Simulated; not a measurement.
# VSF3: a trial structure relaxed

Where does this trial cell of VSF3 go when cell and atoms are let free?

Computed with an electronic-structure code (DFT PBE, scalar-relativistic, plane waves, PAW, unless a step's input says otherwise).

## 1. The system as given

The structure is cubic, space group Pm-3m (No. 221). The conventional cell has a = 3.893 Å, b = 3.893 Å, c = 3.893 Å, α = 90.00°, β = 90.00°, γ = 90.00°. V (site symmetry m-3m) is surrounded by 6 F at 1.95 Å. S (site symmetry m-3m) has 12 F at 2.75 Å as nearest neighbours. F (site symmetry 4/mmm) has 2 V at 1.95 Å as nearest neighbours.

Structure file:

```
V S F
1.0
     3.89303    0.00000    0.00000
     0.00000    3.89303    0.00000
     0.00000    0.00000    3.89303
V S F
1 1 3
Direct
  0.50000 0.50000 0.50000
  0.00000 0.00000 0.00000
  0.00000 0.50000 0.50000
  0.50000 0.00000 0.50000
  0.50000 0.50000 0.00000
```

The cell is invented: species swapped into a database cell of KCuCl3 (Pm-3m, No. 221), with S on the K sites, V on the Cu sites and F on the Cl sites. The dimensions are guesses.

## 2. Probe: one point on a coarse mesh

The input, input.yaml:

```yaml
crystal:
  lattice:
    - [3.89302593, 0.0, 0.0]
    - [0.0, 3.89302593, 0.0]
    - [0.0, 0.0, 3.89302593]
  atoms:
    - { symbol: V, position: [0.5, 0.5, 0.5], spin: 2.0 }
    - { symbol: S, position: [0.0, 0.0, 0.0] }
    - { symbol: F, position: [0.0, 0.5, 0.5] }
    - { symbol: F, position: [0.5, 0.0, 0.5] }
    - { symbol: F, position: [0.5, 0.5, 0.0] }
basis:
  ecutwfc: 420
kpoints:
  mp_grid: { grid: [4, 4, 4] }
hamiltonian:
  xc: pbe
scf:
  occupations: { method: gaussian, width: 0.1 }
  lower_state_search: "off"
output:
  forces: true
  stress: true
  eigenvalues: true
  populations: true
magnetization:
  spin_polarized: true
```

The run is started by

```bash
> dft run input.yaml --threads 1 --pin off --max-ram 2048MiB --backend cpu --events-out ev --progress --plain --runs-dir out
```

The program printed (excerpt; [...] marks lines left out):

```text
[...]
SCF converged after 25 iterations
Magnetization: 0.0000 μB (20.0000 up, 20.0000 down)
Absolute magnetization: 4.1832 μB (∫|ρ↑−ρ↓|, with the PAW one-centre terms)
Spin contamination: 1.9628 ħ² per cell (⟨S²⟩ above its minimum at these occupations)
Per-site moments (μB) at R_I (Å): [(1.6034372005534625, 0.8029365980625001), (-1.505192252783128, 1.135523826705702), (-0.07845246961716353, 0.8029365980625001), (-0.07845246961716322, 0.8029365980625001), (-0.07845246961716328, 0.8029365980625001)]
Free energy (F): -6238.435284 eV
[...]
E sigma→0 (E₀):  -6238.425687 eV
Entropy (-TS):   -0.019193 eV (-3.839 meV/atom)
Fermi energy:    8.200283 eV
[...]
  atom   3  F      0.00000000    -0.00000000     0.00000000
  atom   4  F      0.00000000    -0.00000000     0.00000000
  atom   5  F      0.00000000     0.00000000     0.00000000
[...]
--- Stress (GPa, compression-positive) ---
       14.686147       0.000000       0.000000
        0.000000      14.686147       0.000000
        0.000000       0.000000      14.686147
  P = ⅓ Tr σ = 14.6861 GPa (146.861 kbar)
--- Band table (eV; the first three rows and the last of 20) ---
[... band rows left out ...]
[...]
--- Löwdin populations: 5 sites ---
  site symbol       q [e]    m [muB]
     0      V     11.5933     2.0945
     1      S      5.9652    -1.9046
     2      F      7.4478    -0.0684
     3      F      7.4478    -0.0684
     4      F      7.4478    -0.0684
  spilling = 0.002451 (of n_electrons = 40.000000)
```

Wall time 4.2 s (1 thread of Arm Neoverse V2, shared host); peak memory 0.3 GiB.

By site:

```tsv
atom	moment in the atom's sphere (μB)	Löwdin electrons
V1	1.60	11.59
S2	-1.51	5.97
F3	-0.08	7.45
F4	-0.08	7.45
F5	-0.08	7.45
```

From the probe: pressure 14.7 GPa, largest force 0.00 eV/Å, gap on this mesh none (metal). A guess like this is first relaxed loosely on the coarse mesh.

## 3. Coarse relaxation

input.yaml, as its differences from that of step 2:

```diff
@@ -27 +27,6 @@
   spin_polarized: true
+relax:
+  adjacent_minimum: "off"
+  f_tol: 0.04
+  max_steps: 70
+  cell: { stress_tol: 0.4 }
```

The run is started by

```bash
> dft run input.yaml --threads 1 --pin off --max-ram 2048MiB --backend cpu --events-out ev --progress --plain --runs-dir out
```

The program printed:

```text
Warning: RAYON_NUM_THREADS=1 ignored (pool sized by the plan → 1); use --threads N
Engine: dft, aarch64-unknown-linux-gnu
Pseudopotentials: kind: paw
Pseudopotential: V, paw, valence charge 13, recommended cutoff 420 eV (normal), V.paw
Pseudopotential: S, paw, valence charge 6, recommended cutoff 420 eV (normal), S.paw
Pseudopotential: F, paw, valence charge 7, recommended cutoff 420 eV (normal), F.paw
Functional definition: PBE
  parameter kappa = 0.804
  parameter beta = 0.06672455060314922
  exchange = pbe_x(kappa = kappa, mu = beta*pi^2/3)
  correlation = pbe_c(beta = beta)
Crystal: 5 atoms, lattice volume = 59.001 Å³
Basis set: ecut = 420 eV, 1189 PW (Γ), exchange–correlation on 54×54×54 points (8 copies of the dense FFT grid, shifted against one another)
Bands: 26, of which v1, the nominal top of the filled ones, is band 20 counted from 1 (19 counted from 0)
Symmetry: 48 space group operations
Space group: Pm-3m (ITA 221), of the structure as read, at distance tolerance 3.9e-5 Å
Magnetic group: BNS 221.92 (UNI 1594), of the structure as read, at distance tolerance 3.9e-5 Å
k-points: 10 of 64
Non-local potential: V, projectors of the file, l = 0: 3, l = 1: 2, l = 2: 3, l = 3: 1
Non-local potential: S, projectors of the file, l = 0: 2, l = 1: 2, l = 2: 2
Non-local potential: F, projectors of the file, l = 0: 2, l = 1: 2, l = 2: 1
PAW form: soft (Blöchl's): semilocal exchange-correlation on the pseudo side does not see the compensation charge
PAW one-centre angular grid: V, 590 points (default); XC on 64 Gauss nodes
PAW one-centre angular grid: S, 110 points (default); XC on 64 Gauss nodes
PAW one-centre angular grid: F, 110 points (default); XC on 64 Gauss nodes
Initial density: superposition of atomic densities (chi_scale 0.1, normalization cell, long waves kept (reshape's long-wave potential 0.00 eV rms))
Starting moments: Σ|m| = 2 μB on 1 of 5 sites
Initial wavefunctions: pseudopotential atomic-orbital guess
Functional: x = pbe(κ = 0.804, μ = 0.2195149727645171), c = pbe(β = 0.06672455060314922)
SCF iter   1: F=—  HF=-6247.498925 eV  |F-HF|=—  |Δ(HF+E_count)|=         —  Δρ=2.46e-1 (↑2.11e-1 ↓2.46e-1)  dr2=1.65e2  dr2_m=2.19e-1  M=1.484 μB ∫|m|=1.644 μB  β_m=0.30  ethr=3.10e-3  ⟨swp⟩=4.9  Hψ=1965  notcnv=0
preconditioner: auto → Kerker (q_TF=auto, 2.557 Å⁻¹)  [metal: Δε(μ)=0.101 eV  Ē_g=9.918 eV  σ=0.100 eV  W_gap=0.44  n_scr=18 (ndim 8)  ℏωp=27.3 eV  f_vac=0.000  D(μ)=4.20/eV (n_scr^D=32)]
spin=Collinear: Kerker preconditioning applied to the charge; magnetization (m = ρ↑ − ρ↓) channel mixes plain (no charge-response kernel on spin).
SCF iter   2: F=—  HF=-6247.556383 eV  |F-HF|=—  |Δ(HF+E_count)|=   5.75e-2  Δρ=1.95e-1 (↑1.95e-1 ↓7.87e-2)  dr2=5.85e1  dr2_m=2.72e0  M=0.000 μB ∫|m|=0.153 μB  β_m=0.30  ethr=3.10e-3  ⟨swp⟩=4.0  Hψ=1374  notcnv=0  defer=17
preconditioner: auto → Resta (q_TF=auto, 2.557 Å⁻¹)  ε∞=4.7  [insulator: Δε(μ)=2.957 eV  Ē_g=14.193 eV  σ=0.100 eV  W_gap=1.00  n_scr=18 (ndim 8)  ℏωp=27.3 eV  f_vac=0.000  D(μ)=0.00/eV (n_scr^D=0)  ε∞_Penn≈4.7]
spin=Collinear: Resta preconditioning applied to the charge; magnetization (m = ρ↑ − ρ↓) channel mixes plain (no charge-response kernel on spin).
SCF iter   3: F=—  HF=-6240.334781 eV  |F-HF|=—  |Δ(HF+E_count)|=    7.22e0  Δρ=1.43e-1 (↑1.43e-1 ↓6.19e-2)  dr2=3.81e1  dr2_m=1.29e0  M=0.000 μB ∫|m|=0.202 μB  β_m=0.30  ethr=3.10e-3  ⟨swp⟩=3.1  Hψ=1260  notcnv=0  defer=20
SCF iter   4: F=—  HF=-6254.315885 eV  |F-HF|=—  |Δ(HF+E_count)|=    1.40e1  Δρ=2.36e-1 (↑2.36e-1 ↓2.18e-1)  dr2=1.90e2  dr2_m=7.45e-2  M=1.181 μB ∫|m|=1.192 μB  β_m=1.00  ethr=3.10e-3  ⟨swp⟩=3.8  Hψ=1374  notcnv=0  defer=19
SCF iter   5: F=—  HF=-6238.941482 eV  |F-HF|=—  |Δ(HF+E_count)|=    1.54e1  Δρ=1.43e-1 (↑1.43e-1 ↓6.98e-2)  dr2=4.54e1  dr2_m=8.78e-1  M=1.841 μB ∫|m|=1.883 μB  β_m=1.00  ethr=3.10e-3  ⟨swp⟩=3.0  Hψ=1260  notcnv=0  defer=17
SCF iter   6: F=—  HF=-6238.293764 eV  |F-HF|=—  |Δ(HF+E_count)|=   6.48e-1  Δρ=1.06e-1 (↑1.06e-1 ↓2.56e-2)  dr2=1.59e1  dr2_m=1.09e0  M=2.517 μB ∫|m|=2.866 μB  β_m=1.00  ethr=3.10e-3  ⟨swp⟩=2.5  Hψ=756  notcnv=0  defer=9
SCF iter   7: F=—  HF=-6237.791740 eV  |F-HF|=—  |Δ(HF+E_count)|=   5.02e-1  Δρ=1.97e-2 (↑1.60e-2 ↓1.97e-2)  dr2=6.29e-1  dr2_m=7.95e-2  M=1.717 μB ∫|m|=2.737 μB  β_m=0.30  ethr=3.10e-3  ⟨swp⟩=2.0  Hψ=741  notcnv=0  defer=10
SCF iter   8: F=—  HF=-6237.994255 eV  |F-HF|=—  |Δ(HF+E_count)|=   2.03e-1  Δρ=6.04e-2 (↑6.04e-2 ↓2.65e-2)  dr2=3.03e0  dr2_m=7.90e-1  M=0.635 μB ∫|m|=2.297 μB  β_m=0.30  ethr=1.57e-3  ⟨swp⟩=2.0  Hψ=613  notcnv=0  defer=10
SCF iter   9: F=—  HF=-6237.987634 eV  |F-HF|=—  |Δ(HF+E_count)|=   6.62e-3  Δρ=2.19e-2 (↑2.19e-2 ↓1.76e-2)  dr2=3.44e-1  dr2_m=1.68e-1  M=0.725 μB ∫|m|=2.860 μB  β_m=1.00  ethr=1.57e-3  ⟨swp⟩=1.0  Hψ=655  notcnv=0  defer=10
SCF iter  10: F=—  HF=-6238.214890 eV  |F-HF|=—  |Δ(HF+E_count)|=   2.27e-1  Δρ=2.22e-2 (↑2.22e-2 ↓1.71e-2)  dr2=5.12e-2  dr2_m=2.06e-1  M=0.115 μB ∫|m|=3.932 μB  β_m=1.00  ethr=8.60e-4  ⟨swp⟩=1.7  Hψ=568  notcnv=0  defer=11
SCF iter  11: F=—  HF=-6238.530120 eV  |F-HF|=—  |Δ(HF+E_count)|=   3.15e-1  Δρ=4.06e-2 (↑4.06e-2 ↓2.99e-3)  dr2=1.85e0  dr2_m=2.15e-1  M=0.000 μB ∫|m|=4.816 μB  β_m=1.00  ethr=1.28e-4  ⟨swp⟩=2.1  Hψ=863  notcnv=0  defer=14
SCF iter  12: F=—  HF=-6238.703426 eV  |F-HF|=—  |Δ(HF+E_count)|=   1.73e-1  Δρ=4.23e-2 (↑4.23e-2 ↓1.67e-2)  dr2=3.68e0  dr2_m=9.11e-2  M=0.000 μB ∫|m|=5.207 μB  β_m=1.00  ethr=1.28e-4  ⟨swp⟩=2.1  Hψ=803  notcnv=0  defer=16
SCF iter  13: F=—  HF=-6238.750661 eV  |F-HF|=—  |Δ(HF+E_count)|=   4.72e-2  Δρ=4.20e-2 (↑4.20e-2 ↓2.39e-2)  dr2=4.55e0  dr2_m=4.93e-2  M=-0.000 μB ∫|m|=5.375 μB  β_m=1.00  ethr=1.28e-4  ⟨swp⟩=1.4  Hψ=590  notcnv=0  defer=16
SCF iter  14: F=—  HF=-6238.765000 eV  |F-HF|=—  |Δ(HF+E_count)|=   1.43e-2  Δρ=4.14e-2 (↑4.14e-2 ↓2.67e-2)  dr2=4.86e0  dr2_m=3.46e-2  M=-0.000 μB ∫|m|=5.441 μB  β_m=1.00  ethr=1.28e-4  ⟨swp⟩=1.5  Hψ=569  notcnv=0  defer=16
SCF iter  15: F=—  HF=-6238.648767 eV  |F-HF|=—  |Δ(HF+E_count)|=   1.16e-1  Δρ=3.37e-2 (↑3.37e-2 ↓2.67e-2)  dr2=3.88e0  dr2_m=1.16e-2  M=-0.000 μB ∫|m|=5.356 μB  β_m=0.30  ethr=1.28e-4  ⟨swp⟩=2.0  Hψ=575  notcnv=0  defer=16
Mixer restart at iter 15: flushing history
spin-set hold released at iteration 15 (site moments contracting): the magnetisation degrees of freedom join the quasi-Newton model from the next iteration; the mixer history was flushed
SCF iter  16: F=—  HF=-6238.541991 eV  |F-HF|=—  |Δ(HF+E_count)|=   1.07e-1  Δρ=8.89e-2 (↑8.89e-2 ↓1.68e-2)  dr2=4.83e0  dr2_m=1.47e0  M=-0.000 μB ∫|m|=3.161 μB  β_m=0.14  ethr=1.28e-4  ⟨swp⟩=3.0  Hψ=1173  notcnv=0  defer=16
SCF iter  17: F=—  HF=-6238.344693 eV  |F-HF|=—  |Δ(HF+E_count)|=   1.97e-1  Δρ=3.75e-2 (↑3.75e-2 ↓1.71e-2)  dr2=3.27e-1  dr2_m=3.94e-1  M=0.000 μB ∫|m|=4.068 μB  β_m=0.28  ethr=1.28e-4  ⟨swp⟩=2.2  Hψ=1116  notcnv=0  defer=13
SCF iter  18: F=—  HF=-6238.438063 eV  |F-HF|=—  |Δ(HF+E_count)|=   9.34e-2  Δρ=4.16e-2 (↑4.16e-2 ↓1.07e-2)  dr2=9.64e-1  dr2_m=3.55e-1  M=0.000 μB ∫|m|=3.788 μB  β_m=0.44  ethr=1.28e-4  ⟨swp⟩=2.3  Hψ=975  notcnv=0  defer=13
SCF iter  19: F=—  HF=-6238.485690 eV  |F-HF|=—  |Δ(HF+E_count)|=   4.76e-2  Δρ=2.98e-2 (↑2.98e-2 ↓1.20e-3)  dr2=9.62e-1  dr2_m=1.25e-1  M=-0.000 μB ∫|m|=3.693 μB  β_m=0.56  ethr=1.28e-4  ⟨swp⟩=2.0  Hψ=1022  notcnv=0  defer=13
SCF iter  20: F=—  HF=-6238.438065 eV  |F-HF|=—  |Δ(HF+E_count)|=   4.76e-2  Δρ=6.20e-3 (↑6.20e-3 ↓8.74e-4)  dr2=3.65e-2  dr2_m=6.07e-3  M=-0.000 μB ∫|m|=4.105 μB  β_m=0.57  ethr=1.28e-4  ⟨swp⟩=1.6  Hψ=707  notcnv=0  defer=13
SCF iter  21: F=—  HF=-6238.436470 eV  |F-HF|=—  |Δ(HF+E_count)|=   1.59e-3  Δρ=2.08e-3 (↑2.08e-3 ↓3.27e-4)  dr2=4.57e-3  dr2_m=6.79e-4  M=0.000 μB ∫|m|=4.156 μB  β_m=0.79  ethr=9.12e-5  ⟨swp⟩=1.0  Hψ=613  notcnv=0  defer=13
SCF iter  22: F=—  HF=-6238.436272 eV  |F-HF|=—  |Δ(HF+E_count)|=   1.98e-4  Δρ=1.83e-4 (↑1.83e-4 ↓7.70e-5)  dr2=2.06e-5  dr2_m=2.51e-6  M=-0.000 μB ∫|m|=4.187 μB  β_m=0.78  ethr=1.14e-5  ⟨swp⟩=1.0  Hψ=505  notcnv=0  defer=13
SCF iter  23: F=—  HF=-6238.435284 eV  |F-HF|=—  |Δ(HF+E_count)|=   9.88e-4  Δρ=1.21e-4 (↑1.21e-4 ↓3.44e-5)  dr2=1.85e-5  dr2_m=1.73e-6  M=0.000 μB ∫|m|=4.188 μB  β_m=0.82  ethr=5.14e-8  ⟨swp⟩=2.0  Hψ=903  notcnv=0  defer=13
SCF iter  24: F=—  HF=-6238.435284 eV  |F-HF|=—  |Δ(HF+E_count)|=   5.88e-7  Δρ=1.20e-5 (↑1.20e-5 ↓8.25e-6)  dr2=8.93e-8  dr2_m=1.86e-8  M=-0.000 μB ∫|m|=4.186 μB  β_m=0.91  ethr=4.63e-8  ⟨swp⟩=1.0  Hψ=505  notcnv=0  defer=13
SCF iter  25: F=-6238.435284 eV  HF=-6238.435284 eV  |F-HF|=1.80e-9  |Δ(HF+E_count)|=   6.87e-8  Δρ=2.17e-6 (↑2.17e-6 ↓1.56e-6)  dr2=3.92e-9  dr2_m=2.39e-10  M=0.000 μB ∫|m|=4.186 μB  ethr=2.23e-10  ⟨swp⟩=5.5  Hψ=1910  notcnv=0
SCF 1 converged in 25 iterations: F = -6238.435284 eV  dr2 = 3.92e-9
relax step   1: F+E_penalty+E_count = -6238.43528370 eV  Δ(F+E_penalty+E_count) = +0.000e0 eV  max|allowed force component| = 2.330e-29 eV/Å  Δτ_max = 0.0000 Å  P = +14.686 GPa  Ω = 59.001 Å³  (25 SCF iters, dr2 threshold 1.00e-7 eV, accepted)
[... from here on, the SCF cycles and remarks between the steps are left out ...]
relax step   2: F+E_penalty+E_count = -6238.66808246 eV  Δ(F+E_penalty+E_count) = -2.328e-1 eV  max|allowed force component| = 1.066e-29 eV/Å  Δτ_max = 0.0000 Å  P = +4.524 GPa  Ω = 63.264 Å³  energy of the carried Pulay correction = -1.577e-2 eV  (9 SCF iters, dr2 threshold 5.00e-7 eV, accepted)
relax step   3: F+E_penalty+E_count = -6238.69316209 eV  Δ(F+E_penalty+E_count) = -2.508e-2 eV  max|allowed force component| = 8.283e-30 eV/Å  Δτ_max = 0.0000 Å  P = +0.517 GPa  Ω = 65.366 Å³  energy of the carried Pulay correction = -2.314e-2 eV  (7 SCF iters, dr2 threshold 5.00e-7 eV, accepted)
relax step   4: F+E_penalty+E_count = -6238.69261207 eV  Δ(F+E_penalty+E_count) = +5.500e-4 eV  max|allowed force component| = 5.838e-30 eV/Å  Δτ_max = 0.0000 Å  P = -0.006 GPa  Ω = 65.662 Å³  energy of the carried Pulay correction = -2.417e-2 eV  (6 SCF iters, dr2 threshold 5.00e-7 eV, accepted)
relax step   5: F+E_penalty+E_count = -6238.74166767 eV  Δ(F+E_penalty+E_count) = -4.906e-2 eV  max|allowed force component| = 8.599e-30 eV/Å  Δτ_max = 0.0000 Å  P = +1.355 GPa  Ω = 65.662 Å³  stress off target by 1.35e0 GPa  SCF on the basis re-selected at this cell (its energy is not comparable with the rows above)  (8 SCF iters)
relax step   6: F+E_penalty+E_count = -6238.74256142 eV  Δ(F+E_penalty+E_count) = -8.938e-4 eV  max|allowed force component| = 6.311e-30 eV/Å  Δτ_max = 0.0000 Å  P = +0.227 GPa  Ω = 66.437 Å³  energy of the carried Pulay correction = -2.904e-3 eV  (7 SCF iters, dr2 threshold 5.00e-7 eV, accepted)
relax step   7: F+E_penalty+E_count = -6238.74520111 eV  Δ(F+E_penalty+E_count) = -2.640e-3 eV  max|allowed force component| = 1.478e-29 eV/Å  Δτ_max = 0.0000 Å  P = +0.248 GPa  Ω = 66.437 Å³  stress off target by 2.48e-1 GPa  SCF on the basis re-selected at this cell (its energy is not comparable with the rows above)  (6 SCF iters)
basis re-selected at this cell: Δ(F+E_penalty+E_count) = -2.640e-3 eV, ΔP = +0.021 GPa vs the last step (what re-selecting the basis moved, of the pressure what is left beyond the Pulay correction that the steps carried, after the strain that the cell walked since its last selection, with what the two solves' SCF thresholds leave and, on support functions, any second-order correction that the steps lacked; it is no measure of the basis error at this ecutwfc). The dense FFT grid was sized anew with the basis: this SCF ran on 30×30×30 points, the steps before it on 27×27×27, so part of this shift can come from that change (see relax.cell in the input reference). This SCF's stress stands 2.48e-1 GPa from its target on what of the cell is left free (relax.cell.stress_tol is 4.00e-1 GPa) and its largest allowed force component is 1.48e-29 eV/Å (relax.f_tol is 4.00e-2 eV/Å): within both
SCF converged after 6 iterations
Magnetization: -0.0000 μB (20.0000 up, 20.0000 down)
Absolute magnetization: 4.3918 μB (∫|ρ↑−ρ↓|, with the PAW one-centre terms)
Spin contamination: 2.0371 ħ² per cell (⟨S²⟩ above its minimum at these occupations)
Per-site moments (μB) at R_I (Å): [(1.7259761275754122, 0.8353428453969313), (-1.628575084873001, 1.1813531811916718), (-0.07910092921077849, 0.8353428453969313), (-0.07910092921077845, 0.8353428453969313), (-0.07910092921077835, 0.8353428453969313)]
Free energy (F): -6238.745201 eV
Harris-Foulkes:  -6238.745201 eV  (|F-HF|=1.49e-10)
Internal energy: -6238.721564 eV  (E = F + TS)
E sigma→0 (E₀):  -6238.733382 eV
Entropy (-TS):   -0.023637 eV (-4.727 meV/atom)
Fermi energy:    6.460782 eV
--- Per-component energies (eV) ---
  E_band       = -374.197166
  E_kinetic    = 1052.401420
  E_local      = -3448.964602  (includes V_loc(G=0)·N_el)
  E_nonlocal   = 205.685273
  E_hartree    = 1384.438838
  E_xc         = -461.893144
  E_vxc        = -552.749579  (∫ρ·V_xc dr)
  E_paw        = -2314.083890  (= ΣΔE_a)
  E_vpaw       = -399.455128  (= ΣTr[D̂ρ^β])
  E_aug_tail   = 0.006452  (compensation charges beyond the density's cutoff)
  E_ewald      = -2656.311911
  E_smearing   = -0.023637  (= −TS)
  E_closure    = 0.000000  (closes the sum)
  Σ components = -6238.745201   (vs F -6238.745201, Δ=0.00e0)
--- Forces (eV/Å), atoms counted from 1 ---
  atom   1  V     -0.00000000    -0.00000000     0.00000000
  atom   2  S      0.00000000    -0.00000000     0.00000000
  atom   3  F      0.00000000     0.00000000    -0.00000000
  atom   4  F     -0.00000000     0.00000000     0.00000000
  atom   5  F      0.00000000     0.00000000     0.00000000
  max |Σ_I F_I| component: 1.55e-29 eV/Å
--- Stress (GPa, compression-positive) ---
        0.247887       0.000000      -0.000000
        0.000000       0.247887       0.000000
       -0.000000       0.000000       0.247887
  P = ⅓ Tr σ = 0.2479 GPa (2.479 kbar)
--- Band table (eV; the first three rows and the last of 20) ---
  k-point 0 ↑: bands = ["-59.4213", "-33.2366", "-33.2366", "-33.2366", "-17.6311", "-17.1599", "-17.1599", "-4.0493", "0.0950", "0.0950", "0.0950", "1.8356", "1.8356", "1.8356", "1.9770", "1.9770", "1.9770", "5.5268", "5.5268", "5.5268", "7.2384", "7.2384", "7.3147", "7.3147", "7.3147", "12.3728"]
  k-point 1 ↑: bands = ["-59.4211", "-33.2500", "-33.2363", "-33.2363", "-17.5433", "-17.1570", "-17.1300", "-4.1417", "-0.2834", "0.2206", "0.2206", "1.5279", "1.5279", "1.6896", "1.8933", "1.9406", "1.9406", "5.5395", "5.9397", "5.9397", "6.3997", "7.1793", "7.1793", "7.2437", "8.0490", "13.4982"]
  k-point 2 ↑: bands = ["-59.4209", "-33.2633", "-33.2360", "-33.2360", "-17.4633", "-17.1541", "-17.0896", "-4.2284", "-0.7834", "0.4273", "0.4273", "1.1180", "1.1180", "1.8115", "1.8699", "1.9727", "1.9727", "5.5523", "5.5987", "6.3007", "6.3007", "7.0587", "7.0587", "7.2487", "8.6550", "15.6009"]
[... 1 line left out ...]
--- Relaxed structure (5 steps of the walk, 5 accepted, 2 SCFs on fresh bases) ---
  F+E_penalty+E_count = -6238.74520111 eV   max|allowed force component| = 1.478e-29 eV/Å   (the final SCF, on the basis selected at the relaxed cell)
  cell:  # Å, volume = 66.4374 Å³
    - [4.050147129197242, -5.978407535702044e-34, 1.6530898689323772e-33]
    - [1.4564845204428471e-33, 4.050147129197242, -6.419766481290786e-35]
    - [1.6530898689323772e-33, 0.0, 4.050147129197242]
  atoms:
    - { symbol: V, position: [0.5, 0.5, 0.5] }
    - { symbol: S, position: [-4.269474941674243e-35, -2.370499062323042e-36, -2.0613035324979053e-36] }
    - { symbol: F, position: [6.776535363018336e-36, 0.5, 0.5] }
    - { symbol: F, position: [0.5, 3.298085652009571e-36, 0.5] }
    - { symbol: F, position: [0.5, 0.5, 1.030651766248341e-36] }
--- Löwdin populations: 5 sites ---
  site symbol       q [e]    m [muB]
     0      V     11.5514     2.1965
     1      S      5.8949    -1.9996
     2      F      7.4846    -0.0710
     3      F      7.4846    -0.0710
     4      F      7.4846    -0.0710
  spilling = 0.002497 (of n_electrons = 40.000000)
```

Wall time 16 s (1 thread of Arm Neoverse V2, shared host); peak memory 0.33 GiB.

The steps of the relaxation:

| step | E - E(step 1) (eV/cell) | largest force component (eV/Å) | pressure (GPa) | volume (Å³) |
| --- | --- | --- | --- | --- |
| 1 | 0.0000 | 0.0000 | 14.69 | 59.00 |
| 2 | -0.2328 | 0.0000 | 4.52 | 63.26 |
| 3 | -0.2579 | 0.0000 | 0.52 | 65.37 |
| 4 | -0.2573 | 0.0000 | -0.01 | 65.66 |
| 5 | -0.3064 | 0.0000 | 1.35 | 65.66 |
| 6 | -0.3073 | 0.0000 | 0.23 | 66.44 |
| 7 | -0.3099 | 0.0000 | 0.25 | 66.44 |

Step 1 is the start. Steps 5, 7 each repeat the geometry before them on a plane-wave basis chosen anew, so the energy can jump there without any move.

|  | before | after | change |
| --- | --- | --- | --- |
| a (Å) | 3.893 | 4.050 | +4.0 % |
| b (Å) | 3.893 | 4.050 | +4.0 % |
| c (Å) | 3.893 | 4.050 | +4.0 % |
| volume (Å³/atom) | 11.80 | 13.29 | +12.6 % |
| shortest distance (Å) | 1.947 | 2.025 | +4.0 % |
| space group (0.01 Å) | Pm-3m | Pm-3m | same |

Forces and stress were held to the start's 48 operations: a distortion of lower symmetry was not tested.

Site by site:

```tsv
atom	moment in the atom's sphere (μB)	Löwdin electrons
V1	1.73	11.55
S2	-1.63	5.89
F3	-0.08	7.48
F4	-0.08	7.48
F5	-0.08	7.48
```

(Continued in part 2 of 3.)
